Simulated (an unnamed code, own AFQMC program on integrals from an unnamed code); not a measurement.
**The arsenic atom (quartet): quantum Monte Carlo beside coupled cluster, cc-pVDZ**

Aim: compute the arsenic atom (quartet) with auxiliary-field quantum Monte Carlo on the same integrals as coupled cluster, and set the energies side by side.

Method: cc-pVDZ, frozen cores; program: unnamed code, Gaussian basis, and an in-house AFQMC program on its integrals; all values are calculated.

The runs, in order: Full CI; PBE (unrestricted); r2SCAN (unrestricted); PBE0 (unrestricted); B3LYP (unrestricted); wB97M-V (unrestricted); B2PLYP (unrestricted); CCSD(T) on UHF; Full CI; Full CI (sextet); CCSDT(Q) on UHF; CCSDTQ on UHF; Phaseless AFQMC, CISD trial on UHF.

## Step 1: The atom

A free atom, in its lowest state of this spin that the program finds. No spin-orbit coupling is included. The filled d shell of As may be among the frozen orbitals whatever the setting's name suggests; the logs give the count.

1 atom, charge 0, spin multiplicity 4.

## Step 2: Full CI

in.yaml

```yaml
crystal:
  periodic: [false, false, false]
  atoms:
    - {symbol: As, position_ang: [0.000000, 0.000000, 0.000000]}
basis:
  gaussian: {orbitals: cc-pVDZ}
magnetization: {spin_polarized: false, initial_magnetization: 3}
correlation: {method: fci, electrons: outside_noble_gas}
```

Started as:

```console
$ dft run in.yaml --threads 1 --pin off --events-out ev --progress --plain --max-ram 16896MiB --backend cuda --devices 0, --max-vram 18GiB
```

The program printed:

```text
Functional definition: HF
  name "HF"
  cite "Fock, Z. Phys. 61, 126 (1930) doi:10.1007/BF01340294"
  parent pbe
  exchange = exact_x
  correlation = 0
243 factors; integrals over basis functions are off by at most 3.6e-8 eV
mean field evaluation 1: about -60794.5621 eV, gradient 3.9e0 eV
mean field evaluation 2: about -60794.5622 eV, gradient 3.9e0 eV
mean field evaluation 4: about -60794.7560 eV, gradient 2.7e-1 eV
mean field evaluation 8: about -60794.7572 eV, gradient 7.4e-4 eV
mean field -60794.75720580 eV, -2234.1661191466 hartree, gradient 3.3e-6 eV, S^2 3.750000; 0 other end points of the search recorded, 0 dependent functions left out
mean field evaluation 16: about -60794.7774 eV, gradient 1.7e-1 eV
14 core orbitals not correlated: weight in the atoms' cores, before any rotation towards them, 1.000 or more for the frozen orbitals, at most 0.000 for the correlated occupied ones
reference -60794.75720580 eV, -2234.1661191466 hartree; 4, 1 occupied and 9, 12 virtual orbitals, 243 factors
state -60796.67919372 eV, -2234.2367508998 hartree
Total energy: -60796.67919372 eV, -2234.2367508998 hartree
```

Run time: 2.6 s. Hardware: 1 × NVIDIA H100 80GB HBM3 with 1 thread of AMD EPYC 7R13 (Zen 3), shared host.

From the report: 1,220 determinants, symmetry Au.

## Step 3: PBE (unrestricted)

in.yaml

```yaml
crystal:
  periodic: [false, false, false]
  atoms:
    - {symbol: As, position_ang: [0.000000, 0.000000, 0.000000]}
basis:
  gaussian: {orbitals: cc-pVDZ}
magnetization: {spin_polarized: true, initial_magnetization: 3}
hamiltonian: {xc: {name: PBE}}
output: {orbitals: {seedname: orbitals}}
```

Started as:

```console
$ dft run in.yaml --threads 1 --pin off --events-out ev --progress --plain --max-ram 5632MiB --backend cpu
```

The program printed:

```text
Functional definition: PBE
  name "PBE"
  cite "Perdew, Burke & Ernzerhof, Phys. Rev. Lett. 77, 3865 (1996) doi:10.1103/PhysRevLett.77.3865"
  parent pbe
  parameter kappa = 0.804
  parameter beta = 0.06672455060314922
  exchange = pbe_x(kappa = kappa, mu = beta*pi^2/3)
  correlation = pbe_c(beta = beta)
193 factors; integrals over basis functions are off by at most 7.3e-5 eV
mean field evaluation 1: about -60829.4776 eV, gradient 2.2e0 eV
mean field evaluation 2: about -60829.5150 eV, gradient 8.7e-1 eV
mean field evaluation 4: about -60829.5209 eV, gradient 5.0e-3 eV
mean field evaluation 8: about -60829.5209 eV, gradient 2.1e-5 eV
mean field -60829.52092463 eV, -2235.4436622499 hartree, gradient 2.1e-5 eV, S^2 3.750302; 0 other end points of the search recorded, 0 dependent functions left out
reference -60829.52094391 eV, -2235.4436629583 hartree; 18, 15 occupied and 9, 12 virtual orbitals, 193 factors
Total energy: -60829.52094391 eV, -2235.4436629583 hartree
```

Run time: 0.24 s. Hardware: 1 thread of AMD EPYC 7R13 (Zen 3), shared host.

From the report: ⟨S²⟩ of the determinant 3.750 (pure quartet: 3.75).

## Step 4: r2SCAN (unrestricted)

Edit in.yaml of step 3 so:

```diff
@@ -7,3 +7,2 @@
 magnetization: {spin_polarized: true, initial_magnetization: 3}
-hamiltonian: {xc: {name: PBE}}
-output: {orbitals: {seedname: orbitals}}
+hamiltonian: {xc: {name: r2SCAN}}
```

Same command.

The program printed:

```text
Functional definition: r2SCAN
  name "r2SCAN"
  cite "Furness, Kaplan, Ning, Perdew & Sun, J. Phys. Chem. Lett. 11, 8208 (2020) doi:10.1021/acs.jpclett.0c02405"
  cite "Furness, Kaplan, Ning, Perdew & Sun, J. Phys. Chem. Lett. 11, 9248 (2020) doi:10.1021/acs.jpclett.0c03077"
  parent r2scan
  parameter k0 = 0.174
  parameter k1 = 0.065
  parameter a1 = 4.9479
  exchange = r2scan_x(k0 = k0, k1 = k1, a1 = a1)
  correlation = r2scan_c
193 factors; integrals over basis functions are off by at most 7.3e-5 eV
mean field evaluation 1: about -60838.4236 eV, gradient 1.9e0 eV
mean field evaluation 2: about -60838.4620 eV, gradient 8.3e-1 eV
mean field evaluation 4: about -60838.4660 eV, gradient 2.8e-2 eV
mean field evaluation 8: about -60838.4654 eV, gradient 6.3e-6 eV
mean field -60838.46536806 eV, -2235.7723644833 hartree, gradient 6.4e-6 eV, S^2 3.750560; 0 other end points of the search recorded, 0 dependent functions left out
reference -60838.46537477 eV, -2235.7723647300 hartree; 18, 15 occupied and 9, 12 virtual orbitals, 193 factors
Total energy: -60838.46537477 eV, -2235.7723647300 hartree
```

It took 0.58 s on 1 thread of AMD EPYC 7R13 (Zen 3), shared host.

From the report: ⟨S²⟩ of the determinant 3.751 (pure quartet: 3.75).

## Step 5: PBE0 (unrestricted)

Edit in.yaml of step 4 so:

```diff
@@ -7,2 +7,3 @@
 magnetization: {spin_polarized: true, initial_magnetization: 3}
-hamiltonian: {xc: {name: r2SCAN}}
+hamiltonian: {xc: {name: PBE0}}
+output: {orbitals: {seedname: orbitals}}
```

The command is unchanged.

The program printed:

```text
Functional definition: PBE0
  name "PBE0"
  cite "Adamo & Barone, J. Chem. Phys. 110, 6158 (1999) doi:10.1063/1.478522"
  cite "Perdew, Burke & Ernzerhof, Phys. Rev. Lett. 77, 3865 (1996) doi:10.1103/PhysRevLett.77.3865"
  parent pbe
  parameter a = 0.25
  parameter kappa = 0.804
  parameter beta = 0.06672455060314922
  exchange = (1 - a)*pbe_x(kappa = kappa, mu = beta*pi^2/3) + a*exact_x
  correlation = pbe_c(beta = beta)
193 factors; integrals over basis functions are off by at most 7.3e-5 eV
mean field evaluation 1: about -60831.3875 eV, gradient 1.5e0 eV
mean field evaluation 2: about -60831.4109 eV, gradient 6.2e-1 eV
mean field evaluation 4: about -60831.4127 eV, gradient 1.3e-1 eV
mean field evaluation 8: about -60831.4128 eV, gradient 3.0e-6 eV
mean field -60831.41275694 eV, -2235.5131858049 hartree, gradient 2.9e-6 eV, S^2 3.750374; 0 other end points of the search recorded, 0 dependent functions left out
reference -60831.41277137 eV, -2235.5131863353 hartree; 18, 15 occupied and 9, 12 virtual orbitals, 193 factors
Total energy: -60831.41277137 eV, -2235.5131863353 hartree
```

It took 0.27 s on 1 thread of AMD EPYC 7R13 (Zen 3), shared host.

From the report: ⟨S²⟩ of the determinant 3.750 (pure quartet: 3.75).

## Step 6: B3LYP (unrestricted)

Edit in.yaml of step 5 so:

```diff
@@ -7,3 +7,2 @@
 magnetization: {spin_polarized: true, initial_magnetization: 3}
-hamiltonian: {xc: {name: PBE0}}
-output: {orbitals: {seedname: orbitals}}
+hamiltonian: {xc: {name: B3LYP}}
```

Launched as before.

The program printed, shortened:

```text
Functional definition: B3LYP
  name "B3LYP"
  cite "Stephens, Devlin, Chabalowski & Frisch, J. Phys. Chem. 98, 11623 (1994) doi:10.1021/j100096a001"
  cite "Becke, Phys. Rev. A 38, 3098 (1988) doi:10.1103/PhysRevA.38.3098"
  cite "Lee, Yang & Parr, Phys. Rev. B 37, 785 (1988) doi:10.1103/PhysRevB.37.785"
  cite "Vosko, Wilk & Nusair, Can. J. Phys. 58, 1200 (1980) doi:10.1139/p80-159"
[...]
193 factors; integrals over basis functions are off by at most 7.3e-5 eV
[...]
mean field -60839.82285485 eV, -2235.8222512028 hartree, gradient 2.5e-6 eV, S^2 3.750229; 0 other end points of the search recorded, 0 dependent functions left out
reference -60839.82298345 eV, -2235.8222559285 hartree; 18, 15 occupied and 9, 12 virtual orbitals, 193 factors
Total energy: -60839.82298345 eV, -2235.8222559285 hartree
```

It took 0.24 s on 1 thread of AMD EPYC 7R13 (Zen 3), shared host.

From the report: ⟨S²⟩ of the determinant 3.750 (pure quartet: 3.75).

## Step 7: wB97M-V (unrestricted)

Edit in.yaml of step 6 so:

```diff
@@ -7,2 +7,3 @@
 magnetization: {spin_polarized: true, initial_magnetization: 3}
-hamiltonian: {xc: {name: B3LYP}}
+hamiltonian: {xc: {name: wB97M-V}}
+output: {orbitals: {seedname: orbitals}}
```

Launched as before.

The program printed, shortened:

```text
Functional definition: wB97M-V
  name "wB97M-V"
  cite "Mardirossian & Head-Gordon, J. Chem. Phys. 144, 214110 (2016) doi:10.1063/1.4952647"
  cite "Becke, J. Chem. Phys. 107, 8554 (1997) doi:10.1063/1.475007"
  cite "Vydrov & Van Voorhis, J. Chem. Phys. 133, 244103 (2010) doi:10.1063/1.3521275"
  # Of w^i u^j: cxij and so on, Table III.
[...]
  gx(w, u) = 1 - cx + cx01*u + cx10*w
  gss(w, u) = css00 + css04*u^4 + css10*w + css20*w^2 + css43*w^4*u^3
  gos(w, u) = cos00 + cos10*w + (cos20 + cos21*u)*w^2 + (cos60 + cos61*u)*w^6
[...]
      + integral(e_c_pw_mod_opposite_spin*gos(b97_w_opposite, b97_u_opposite)) + vv10(b, c)
193 factors; integrals over basis functions are off by at most 7.3e-5 eV
51 factors; integrals over basis functions are off by at most 1.9e-5 eV
[...]
mean field -60835.47033087 eV, -2235.6622988967 hartree, gradient 5.4e-5 eV, S^2 3.750359; 0 other end points of the search recorded, 0 dependent functions left out
reference -60835.47035105 eV, -2235.6622996384 hartree; 18, 15 occupied and 9, 12 virtual orbitals, 193 factors
Total energy: -60835.47035105 eV, -2235.6622996384 hartree
```

Run time: 0.97 s. Hardware: 1 thread of AMD EPYC 7R13 (Zen 3), shared host.

From the report: ⟨S²⟩ of the determinant 3.750 (pure quartet: 3.75).

## Step 8: B2PLYP (unrestricted)

in.yaml

```yaml
crystal:
  periodic: [false, false, false]
  atoms:
    - {symbol: As, position_ang: [0.000000, 0.000000, 0.000000]}
basis:
  gaussian: {orbitals: cc-pVDZ}
magnetization: {spin_polarized: true, initial_magnetization: 3}
hamiltonian: {xc: {name: B2PLYP}}
correlation: {electrons: outside_noble_gas}
```

Launched as before.

The program printed, shortened:

```text
Functional definition: B2PLYP
  name "B2PLYP"
  cite "Grimme, J. Chem. Phys. 124, 034108 (2006) doi:10.1063/1.2148954"
  cite "Becke, Phys. Rev. A 38, 3098 (1988) doi:10.1103/PhysRevA.38.3098"
  cite "Lee, Yang & Parr, Phys. Rev. B 37, 785 (1988) doi:10.1103/PhysRevB.37.785"
[...]
193 factors; integrals over basis functions are off by at most 7.3e-5 eV
[...]
mean field -60826.98647692 eV, -2235.3505230146 hartree, gradient 1.3e-6 eV, S^2 3.750361; 0 other end points of the search recorded, 0 dependent functions left out
14 core orbitals not correlated: weight in the atoms' cores, before any rotation towards them, 1.000 or more for the frozen orbitals, at most 0.000 for the correlated occupied ones
reference -60826.98655890 eV, -2235.3505260272 hartree; 4, 1 occupied and 9, 12 virtual orbitals, 193 factors
second order -1.83022896 eV of doubles, -0.00000000 eV of singles
Total energy: -60827.48072072 eV, -2235.3686861391 hartree
```

It took 0.3 s on 1 thread of AMD EPYC 7R13 (Zen 3), shared host.

From the report: ⟨S²⟩ of the determinant 3.750 (pure quartet: 3.75).

(Part 1 of 2 ends here.)
